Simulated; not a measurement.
# HfSiO4: field gradients as cell or settings change, part 3 of 4

More tests of how the quadrupolar parameters of HfSiO4 respond to changes of cell, atoms or settings. The cell is a structure deposited in the COD. Its positions were relaxed in an earlier run. Planned: z stretched by -3 %, ions relaxed; z stretched by -2 %, ions relaxed; z stretched by -1 %, ions relaxed; z stretched by +1 %, ions relaxed.

DFT, PBE, plane-wave PAW, default files, scalar-relativistic, frozen cores.

### 4 Z stretched by -1 %, ions relaxed

Contents of input.yaml:

```yaml
crystal:
  lattice:
    - [-3.28625, 3.28625, 2.951784]
    - [3.28625, -3.28625, 2.951784]
    - [3.28625, 3.28625, -2.951784]
  atoms:
    - { symbol: Hf, position: [0.75, 0.25, 0.5] }
    - { symbol: Hf, position: [0.0, 0.0, 0.0] }
    - { symbol: Si, position: [0.25, 0.75, 0.5] }
    - { symbol: Si, position: [0.5, 0.5, 0.0] }
    - { symbol: O, position: [0.1340001784, 0.3192780827, 0.8147220957] }
    - { symbol: O, position: [0.0692780827, 0.754555987, 0.6852779043] }
    - { symbol: O, position: [0.504555987, 0.3192780827, 0.1852779043] }
    - { symbol: O, position: [0.0692780827, 0.3840001784, 0.3147220957] }
    - { symbol: O, position: [0.6159998216, 0.9307219173, 0.6852779043] }
    - { symbol: O, position: [0.6807219173, 0.8659998216, 0.1852779043] }
    - { symbol: O, position: [0.245444013, 0.9307219173, 0.3147220957] }
    - { symbol: O, position: [0.6807219173, 0.495444013, 0.8147220957] }
kpoints:
  mp_grid: { grid: [7, 7, 7] }
scf:
  occupations: { method: fermi_dirac, width: 0.02 }
hamiltonian:
  xc: pbe
  pseudopotentials: { kind: paw, frozen_core: stored }
output:
  forces: true
  stress: true
  populations: true
  efg: { quadrupole_moments_barn: { Hf: 3.365, O: -0.02558 } }
relax:
  f_tol: 0.02
  max_steps: 60
```

On the command line:

```bash
$ dft run input.yaml --threads 4 --pin off --max-ram 8192MiB --backend cpu --events-out ev --progress --plain --runs-dir out
```

The program printed:

```text
Warning: output.stress: scf.convergence.dr2_threshold = 1e-7 eV (the SCF's general default) is looser than the 1.2e-9 eV advised for a printed stress (1e-10 eV for each atom of the cell: 12). What an SCF threshold leaves in a stress goes as its square root, and in the free energy as the threshold itself, and one threshold admits the most on a small cell: of the crystals measured, under no hybrid functional and no lock of the moments, on runs that ended without the residual-converged pass, on stresses that held no estimate of that error, the worst erred by over 100 MPa in a component at 1e-7 eV an atom and by under 5 at 1e-10. Every solve of this run answers to scf.convergence.dr2_threshold, and the tensor of one is reported: a single SCF on the reported geometry and on this run's grids (its basis.xc_grid and basis.ecutrho_ratio typed), with scf.convergence.dr2_threshold at 1.2e-9 eV or tighter, prints it and tightens no other solve. Else set scf.convergence.dr2_threshold to 1.2e-9 eV or tighter. The threshold is an SCF's pass mark: one that does not reach it within its budget of iterations ends unconverged, or closes short of it on a stop that the run arms, and scf.convergence.dr2_threshold's page says what that costs each kind of run
Warning: RAYON_NUM_THREADS=4 ignored (pool sized by the plan → 4); use --threads N
Hf: output.efg is read without spin–orbit coupling, which moves field gradients at and beside such atoms by some per cent and up to a factor of two; PAW files take it under magnetization.noncollinear and magnetization.spin_orbit
Engine: dft, x86_64-unknown-linux-gnu
Pseudopotentials: kind: paw
Pseudopotential: Hf, paw, valence charge 26, recommended cutoff 420 eV (normal), Hf.paw
Pseudopotential: Si, paw, valence charge 4, recommended cutoff 420 eV (normal), Si.paw
Pseudopotential: O, paw, valence charge 6, recommended cutoff 420 eV (normal), O.paw
Functional definition: PBE
  parameter kappa = 0.804
  parameter beta = 0.06672455060314922
  exchange = pbe_x(kappa = kappa, mu = beta*pi^2/3)
  correlation = pbe_c(beta = beta)
Crystal: 12 atoms, lattice volume = 127.510 Å³
Basis set: ecut = 420 eV, 2497 PW (Γ), exchange–correlation on 80×80×80 points (8 copies of the dense FFT grid, shifted against one another)
Bands: 66, of which v1, the nominal top of the filled ones, is band 54 counted from 1 (53 counted from 0)
Symmetry: 16 space group operations
Space group: I41/amd (ITA 141), of the structure as read, at distance tolerance 5.0e-5 Å
k-points: 40 of 343
Non-local potential: Hf, projectors of the file, l = 0: 3, l = 1: 2, l = 2: 2, l = 3: 3
Non-local potential: Si, projectors of the file, l = 0: 2, l = 1: 2, l = 2: 2
Non-local potential: O, projectors of the file, l = 0: 2, l = 1: 2, l = 2: 1
PAW form: soft (Blöchl's): semilocal exchange-correlation on the pseudo side does not see the compensation charge
PAW one-centre angular grid: Hf, 590 points (default); XC on 64 Gauss nodes
PAW one-centre angular grid: Si, 110 points (default); XC on 64 Gauss nodes
PAW one-centre angular grid: O, 110 points (default); XC on 64 Gauss nodes
Initial density: superposition of atomic densities (neutral atoms: chi_scale 0, normalization atom), corrected by the library's trained network
Initial wavefunctions: pseudopotential atomic-orbital guess
Functional: x = pbe(κ = 0.804, μ = 0.2195149727645171), c = pbe(β = 0.06672455060314922)
SCF iter   1: F=—  HF=-37271.580275 eV  |F-HF|=—  |Δ(HF+E_count)|=         —  Δρ=2.05e-3  dr2=4.02e-3  ethr=1.77e-3  ⟨swp⟩=6.2  Hψ=10547  notcnv=0  defer=13
preconditioner: auto → Resta (q_TF=auto, 2.654 Å⁻¹)  ε∞=4.6  [insulator: Δε(μ)=5.489 eV  Ē_g=17.763 eV  σ=0.020 eV  W_gap=1.00  n_scr=42 (ndim 8)  ℏωp=33.5 eV  f_vac=0.043  D(μ)=0.00/eV (n_scr^D=0)  ε∞_Penn≈4.6]
SCF iter   2: F=—  HF=-37271.581581 eV  |F-HF|=—  |Δ(HF+E_count)|=   1.31e-3  Δρ=1.14e-3  dr2=9.03e-4  ethr=3.72e-6  ⟨swp⟩=2.0  Hψ=5427  notcnv=0  defer=171
SCF iter   3: F=—  HF=-37271.582288 eV  |F-HF|=—  |Δ(HF+E_count)|=   7.07e-4  Δρ=3.06e-4  dr2=1.46e-4  ethr=8.36e-7  ⟨swp⟩=2.0  Hψ=4563  notcnv=0  defer=171
SCF iter   4: F=—  HF=-37271.582305 eV  |F-HF|=—  |Δ(HF+E_count)|=   1.65e-5  Δρ=1.29e-4  dr2=2.50e-5  ethr=1.35e-7  ⟨swp⟩=2.0  Hψ=4620  notcnv=0  defer=171
iter 5 did not close the SCF: its close was put off for the readings that it lacked (scf_convergence_deferred on its scf_iter line)
SCF iter   5: F=-37271.582303 eV  HF=-37271.582307 eV  |F-HF|=3.30e-6  |Δ(HF+E_count)|=   1.88e-6  Δρ=5.98e-5  dr2=6.34e-6  ethr=2.32e-8  ⟨swp⟩=2.8  Hψ=5235  notcnv=0  defer=171
SCF iter   6: F=-37271.582307 eV  HF=-37271.582307 eV  |F-HF|=3.57e-7  |Δ(HF+E_count)|=   7.54e-7  Δρ=3.47e-5  dr2=1.38e-6  ethr=5.87e-9  ⟨swp⟩=2.1  Hψ=9006  notcnv=0
SCF 1 converged in 6 iterations: F = -37271.582307 eV  dr2 = 1.38e-6
relax step   1: F+E_penalty+E_count = -37271.58230698 eV  Δ(F+E_penalty+E_count) = +0.000e0 eV  max|allowed force component| = 7.921e-2 eV/Å  Δτ_max = 0.0000 Å  (6 SCF iters, dr2 threshold 1.00e-5 eV, accepted)
Initial density: handed on by an earlier stage of this run
Initial wavefunctions: those handed on with the density
iter 1 solved again at ethr=5.77e-8 eV; its pass at ethr=3.10e-3 eV (dr2=6.23e-5 eV) is discarded
SCF iter   1: F=—  HF=-37271.582888 eV  |F-HF|=—  |Δ(HF+E_count)|=         —  Δρ=2.02e-4  dr2=6.39e-5  ethr=5.77e-8  ⟨swp⟩=1.5  Hψ=6444  notcnv=0  defer=172
preconditioner: auto → Resta (q_TF=auto, 2.654 Å⁻¹)  ε∞=4.6  [insulator: Δε(μ)=5.517 eV  Ē_g=17.763 eV  σ=0.020 eV  W_gap=1.00  n_scr=42 (ndim 8)  ℏωp=33.5 eV  f_vac=0.048  D(μ)=0.00/eV (n_scr^D=0)  ε∞_Penn≈4.6]
SCF iter   2: F=—  HF=-37271.582853 eV  |F-HF|=—  |Δ(HF+E_count)|=   3.55e-5  Δρ=9.08e-5  dr2=1.17e-5  ethr=5.77e-8  ⟨swp⟩=2.0  Hψ=3274  notcnv=0  defer=172
SCF iter   3: F=—  HF=-37271.582850 eV  |F-HF|=—  |Δ(HF+E_count)|=   3.24e-6  Δρ=2.90e-5  dr2=7.74e-7  ethr=1.08e-8  ⟨swp⟩=2.9  Hψ=4258  notcnv=0  defer=172
SCF iter   4: F=-37271.582849 eV  HF=-37271.582849 eV  |F-HF|=1.02e-8  |Δ(HF+E_count)|=   2.74e-7  Δρ=7.94e-6  dr2=4.80e-8  ethr=9.26e-11  ⟨swp⟩=5.0  Hψ=10182  notcnv=0
SCF 2 converged in 4 iterations: F = -37271.582849 eV  dr2 = 4.80e-8
relax step   2: F+E_penalty+E_count = -37271.58284938 eV  Δ(F+E_penalty+E_count) = -5.424e-4 eV  max|allowed force component| = 3.290e-2 eV/Å  Δτ_max = 0.0010 Å  (4 SCF iters, accepted)
SCF iter   1: F=—  HF=-37271.582987 eV  |F-HF|=—  |Δ(HF+E_count)|=         —  Δρ=1.52e-4  dr2=3.35e-5  ethr=2.92e-7  ⟨swp⟩=2.0  Hψ=5227  notcnv=0  defer=172
preconditioner: auto → Resta (q_TF=auto, 2.654 Å⁻¹)  ε∞=4.6  [insulator: Δε(μ)=5.521 eV  Ē_g=17.762 eV  σ=0.020 eV  W_gap=1.00  n_scr=42 (ndim 8)  ℏωp=33.5 eV  f_vac=0.048  D(μ)=0.00/eV (n_scr^D=0)  ε∞_Penn≈4.6]
SCF iter   2: F=—  HF=-37271.582961 eV  |F-HF|=—  |Δ(HF+E_count)|=   2.65e-5  Δρ=6.57e-5  dr2=5.77e-6  ethr=3.10e-8  ⟨swp⟩=2.6  Hψ=4335  notcnv=0  defer=172
SCF iter   3: F=—  HF=-37271.582959 eV  |F-HF|=—  |Δ(HF+E_count)|=   1.67e-6  Δρ=2.17e-5  dr2=4.93e-7  ethr=5.34e-9  ⟨swp⟩=2.7  Hψ=4117  notcnv=0  defer=172
SCF iter   4: F=-37271.582959 eV  HF=-37271.582959 eV  |F-HF|=3.00e-8  |Δ(HF+E_count)|=   1.60e-7  Δρ=6.32e-6  dr2=5.02e-8  ethr=9.26e-11  ⟨swp⟩=4.5  Hψ=9395  notcnv=0
SCF 3 converged in 4 iterations: F = -37271.582959 eV  dr2 = 5.02e-8
relax step   3: F+E_penalty+E_count = -37271.58295896 eV  Δ(F+E_penalty+E_count) = -1.096e-4 eV  max|allowed force component| = 7.879e-4 eV/Å  Δτ_max = 0.0007 Å  (4 SCF iters, accepted)
NSCF: frozen V_eff on 40 k-points
the band table was solved once a step of the walk had ended and its energy, with any forces and stress, was formed, with the checks that follow a solve (11955 applications of the Hamiltonian). They found nothing against the state; the energy, forces and stress were not computed again (output.eigenvalues in the input reference)
SCF converged after 4 iterations
Free energy (F): -37271.582959 eV
Harris-Foulkes:  -37271.582959 eV  (|F-HF|=3.00e-8)
Internal energy: -37271.582959 eV  (E = F + TS)
E sigma→0 (E₀):  -37271.582959 eV
Fermi energy:    12.971248 eV
--- Per-component energies (eV) ---
  E_band       = -186.042476
  E_kinetic    = 2354.745563
  E_local      = -15910.163828  (includes V_loc(G=0)·N_el)
  E_nonlocal   = -2051.698847
  E_hartree    = 7126.529787
  E_xc         = -1306.722225
  E_vxc        = -1387.396264  (∫ρ·V_xc dr)
  E_paw        = -16149.034935  (= ΣΔE_a)
  E_vpaw       = 2555.368415  (= ΣTr[D̂ρ^β])
  E_aug_tail   = 0.020097  (compensation charges beyond the density's cutoff)
  E_ewald      = -11335.258572
  E_smearing   = -0.000000  (= −TS)
  E_closure    = -0.000000  (closes the sum)
  Σ components = -37271.582959   (vs F -37271.582959, Δ=0.00e0)
--- Forces (eV/Å), atoms counted from 1 ---
  atom   1  Hf     0.00000000    -0.00000000     0.00000000
  atom   2  Hf     0.00000000     0.00000000     0.00000000
  atom   3  Si     0.00000000     0.00000000     0.00000000
  atom   4  Si    -0.00000000     0.00000000     0.00000000
  atom   5  O      0.00000000    -0.00034889     0.00078791
  atom   6  O      0.00034889     0.00000000     0.00078791
  atom   7  O      0.00000000     0.00034889     0.00078791
  atom   8  O     -0.00034889    -0.00000000     0.00078791
  atom   9  O      0.00000000     0.00034889    -0.00078791
  atom  10  O      0.00034889     0.00000000    -0.00078791
  atom  11  O      0.00000000    -0.00034889    -0.00078791
  atom  12  O     -0.00034889    -0.00000000    -0.00078791
  max |Σ_I F_I| component: 2.82e-18 eV/Å
--- Stress (GPa, compression-positive) ---
        8.432942       0.000000       0.000000
        0.000000       8.432942      -0.000000
       -0.000000       0.000000      12.582454
  P = ⅓ Tr σ = 9.8161 GPa (98.161 kbar)
--- PAW observables at the nuclei: V_zz in 10²¹ V/m², potentials from the cell's mean, atoms counted from 1 ---
  atom   1  Hf V_zz =   +12.251806   η = 0.0000   by run symmetry: allowed   C_q = +996.8723 MHz
            electrostatic potential = -14175.943515 V   contact ρ = none
  atom   2  Hf V_zz =   +12.251806   η = 0.0000   by run symmetry: allowed   C_q = +996.8723 MHz
            electrostatic potential = -14175.943515 V   contact ρ = none
  atom   3  Si V_zz =    -1.878611   η = 0.0000   by run symmetry: allowed
            electrostatic potential = -1362.836920 V   contact ρ = none
  atom   4  Si V_zz =    -1.878611   η = 0.0000   by run symmetry: allowed
            electrostatic potential = -1362.836920 V   contact ρ = none
  atom   5  O  V_zz =    +4.771159   η = 0.8888   by run symmetry: allowed   C_q = -2.9511 MHz
            electrostatic potential = -626.727896 V   contact ρ = none
  atom   6  O  V_zz =    +4.771159   η = 0.8888   by run symmetry: allowed   C_q = -2.9511 MHz
            electrostatic potential = -626.727896 V   contact ρ = none
  atom   7  O  V_zz =    +4.771159   η = 0.8888   by run symmetry: allowed   C_q = -2.9511 MHz
            electrostatic potential = -626.727896 V   contact ρ = none
  atom   8  O  V_zz =    +4.771159   η = 0.8888   by run symmetry: allowed   C_q = -2.9511 MHz
            electrostatic potential = -626.727896 V   contact ρ = none
  atom   9  O  V_zz =    +4.771159   η = 0.8888   by run symmetry: allowed   C_q = -2.9511 MHz
            electrostatic potential = -626.727896 V   contact ρ = none
  atom  10  O  V_zz =    +4.771159   η = 0.8888   by run symmetry: allowed   C_q = -2.9511 MHz
            electrostatic potential = -626.727896 V   contact ρ = none
  atom  11  O  V_zz =    +4.771159   η = 0.8888   by run symmetry: allowed   C_q = -2.9511 MHz
            electrostatic potential = -626.727896 V   contact ρ = none
  atom  12  O  V_zz =    +4.771159   η = 0.8888   by run symmetry: allowed   C_q = -2.9511 MHz
            electrostatic potential = -626.727896 V   contact ρ = none
--- Band table (eV; the first three rows and the last of 40) ---
  k-point 0: bands = ["-50.0135", "-50.0044", "-18.8724", "-18.8724", "-18.7951", "-18.7808", "-18.6764", "-18.6764", "-9.0171", "-7.9413", "-7.1218", "-6.9656", "-6.5485", "-6.5485", "-6.4845", "-6.4845", "0.1025", "0.1061", "0.1114", "0.1114", "0.1287", "0.1287", "0.1323", "0.1357", "0.1358", "0.1363", "0.1450", "0.1450", "0.1472", "0.1472", "2.4876", "4.1329", "4.3922", "4.8442", "4.8442", "5.6818", "5.9719", "6.0518", "6.9406", "7.1353", "7.1353", "7.3034", "7.7397", "7.7397", "8.6725", "8.6725", "9.4232", "9.4232", "9.4392", "9.6094", "9.6404", "9.6404", "9.6704", "10.2266", "16.1227", "16.4576", "16.5701", "16.6160", "16.6160", "17.5255", "17.6219", "17.7967", "17.7967", "18.5103", "19.6849", "20.1576"]
  k-point 1: bands = ["-50.0131", "-50.0049", "-18.8782", "-18.8636", "-18.7941", "-18.7789", "-18.6870", "-18.6735", "-8.9425", "-7.9518", "-7.0921", "-6.9501", "-6.5915", "-6.5728", "-6.5572", "-6.5158", "0.1005", "0.1074", "0.1081", "0.1142", "0.1236", "0.1298", "0.1304", "0.1335", "0.1356", "0.1359", "0.1360", "0.1447", "0.1484", "0.1507", "2.6625", "4.2686", "4.5213", "4.8163", "4.8490", "5.8491", "6.0752", "6.2057", "6.5243", "6.7807", "7.3800", "7.5274", "7.5916", "7.6289", "8.6569", "8.7281", "9.3122", "9.3591", "9.4130", "9.4430", "9.4705", "9.5949", "9.6860", "10.1390", "16.0437", "16.2717", "16.5414", "16.6004", "16.9241", "17.6164", "17.6382", "17.7297", "17.9437", "18.8728", "19.8456", "20.1413"]
  k-point 2: bands = ["-50.0118", "-50.0061", "-18.8825", "-18.8383", "-18.8233", "-18.7453", "-18.7163", "-18.6734", "-8.7355", "-8.0097", "-7.0092", "-6.9060", "-6.7154", "-6.6961", "-6.6371", "-6.6017", "0.0988", "0.1012", "0.1103", "0.1156", "0.1181", "0.1184", "0.1244", "0.1305", "0.1334", "0.1346", "0.1350", "0.1471", "0.1505", "0.1513", "3.1368", "4.5983", "4.7379", "4.8813", "4.9366", "6.0384", "6.1533", "6.2081", "6.3581", "6.5325", "7.2534", "7.3005", "7.5259", "7.8981", "8.4011", "8.8218", "8.8865", "9.0676", "9.2089", "9.3484", "9.3833", "9.5296", "9.6366", "9.9178", "15.9013", "15.9681", "16.5736", "16.6312", "17.3896", "17.4718", "17.6313", "18.2037", "18.2136", "19.4146", "19.9395", "20.2149"]
  k-point 39: bands = ["-50.0092", "-50.0088", "-18.8864", "-18.8839", "-18.7951", "-18.7819", "-18.6689", "-18.6645", "-8.4432", "-8.3879", "-7.1240", "-7.1229", "-6.6329", "-6.5920", "-6.4868", "-6.4565", "0.0997", "0.1066", "0.1094", "0.1151", "0.1214", "0.1224", "0.1261", "0.1293", "0.1343", "0.1350", "0.1395", "0.1402", "0.1480", "0.1533", "3.2875", "3.4061", "4.9600", "5.0214", "5.3197", "5.5382", "6.4084", "6.5426", "7.0706", "7.1499", "7.1684", "7.2040", "8.2813", "8.3842", "8.4230", "8.4467", "8.6355", "8.7333", "8.8672", "9.0364", "9.1203", "9.2136", "9.2789", "9.3485", "16.5311", "16.5578", "16.9710", "16.9938", "17.1310", "17.1336", "17.7774", "17.8620", "18.8360", "18.9027", "19.8888", "20.0387"]
--- Relaxed structure (3 steps of the walk, 3 accepted, 0 SCFs on fresh bases) ---
  F+E_penalty+E_count = -37271.58295896 eV   max|allowed force component| = 7.879e-4 eV/Å
  atoms:
    - { symbol: Hf, position: [0.7499999999999999, 0.24999999999999994, 0.4999999999999999] }
    - { symbol: Hf, position: [3.514556595452049e-21, -6.094531895822118e-22, 1.3746699283447416e-21] }
    - { symbol: Si, position: [0.24999999999999994, 0.7499999999999999, 0.4999999999999999] }
    - { symbol: Si, position: [0.49999999999999994, 0.49999999999999994, 1.3746699283447451e-21] }
    - { symbol: O, position: [0.133636903833605, 0.3191456361767053, 0.8144912676568996] }
    - { symbol: O, position: [0.0691456361767053, 0.7546543685198056, 0.6855087323431002] }
    - { symbol: O, position: [0.5046543685198057, 0.3191456361767053, 0.18550873234310036] }
    - { symbol: O, position: [0.06914563617670534, 0.38363690383360494, 0.3144912676568996] }
    - { symbol: O, position: [0.6163630961663951, 0.9308543638232945, 0.6855087323431004] }
    - { symbol: O, position: [0.6808543638232946, 0.866363096166395, 0.18550873234310036] }
    - { symbol: O, position: [0.2453456314801942, 0.9308543638232945, 0.3144912676568996] }
    - { symbol: O, position: [0.6808543638232946, 0.4953456314801942, 0.8144912676568996] }
--- Löwdin populations: 12 sites ---
  site symbol       q [e]
     0     Hf     24.4912
     1     Hf     24.4912
     2     Si      2.3320
     3     Si      2.3320
     4      O      6.7163
     5      O      6.7163
     6      O      6.7163
     7      O      6.7163
     8      O      6.7163
     9      O      6.7163
    10      O      6.7163
    11      O      6.7163
  spilling = 0.005769 (of n_electrons = 108.000000)
```

Run time: 7.4 s. Hardware: 4 threads of AMD EPYC 9R14 (Zen 4), shared host; peak memory 0.75 GiB.

Relaxation path:

```csv
step,energy change (eV),largest force component (eV/Å)
1,0.0000,0.079
2,-0.0005,0.033
3,-0.0007,0.001
```

Atom 9 and its like (O) moved farthest, 0.002 Å; the mean move was 0.001 Å.

The run ends with gap on the mesh 5.52 eV, largest force 0.001 eV/Å, pressure 9.8 GPa.

What changed since step 2 (V_zz in 10²¹ V/m²):

```csv
site,atoms,"V_zz, step 2","V_zz, step 4","η, step 2","η, step 4"
Hf,"1, 2",9.46,12.25,0.00,0.00
Si,"3, 4",-1.62,-1.88,0.00,0.00
O,"5, 6, 7, …",4.45,4.77,0.96,0.89
```

The sizes of the gradients above 0.15 moved by 16 % in the median, 30 % at the site that moves most (small gradients counted from 0.15; Hf, 9.46 to 12.25). With rigid cores the core electrons don't respond to the crystal's field.

(Continued in part 4 of 4.)
